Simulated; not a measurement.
# InAg: the effect of functional

InAg:

```xyz
2
Lattice="3.5104 0.0000 0.0000 0.0000 3.5104 0.0000 0.0000 0.0000 3.5104" Properties=species:S:1:pos:R:3 pbc="T T T"
In    1.7552    1.7552    1.7552
Ag    0.0000    0.0000    0.0000
```

The cell comes from a database or a generator and needn't be the stable form of this composition.

The cell isn't the ideal one: volume scaled by 1.04.

Alike in all runs:

- Program: an electronic-structure code
- Task: single point
- Potentials or basis: all-electron LAPW, scalar-relativistic
- Cutoff: 213 eV (chosen from the basis error)
- Basis error allowed: 0.001 eV/atom
- k mesh: 8 × 8 × 8
- Occupations: fermi-dirac, width 0.05 eV
- Spin: no spin polarisation

Q: One run gave: pressure -7.1 GPa. Which functional did it use?
A. LDA
B. PBEsol
C. r2SCAN

A: A.

```csv
functional,pressure (GPa)
LDA,-7.1
PBEsol,-4.5
r2SCAN,-2.6
```

Wall times with 2 atoms in the input: LDA single point, 8 s; PBEsol single point, 8.7 s; r2SCAN single point, 17 s. They ran on one thread of Intel Xeon at 2.7 GHz. Each time covers all that its run computed. The hosts were shared with other jobs. The program was a development build.
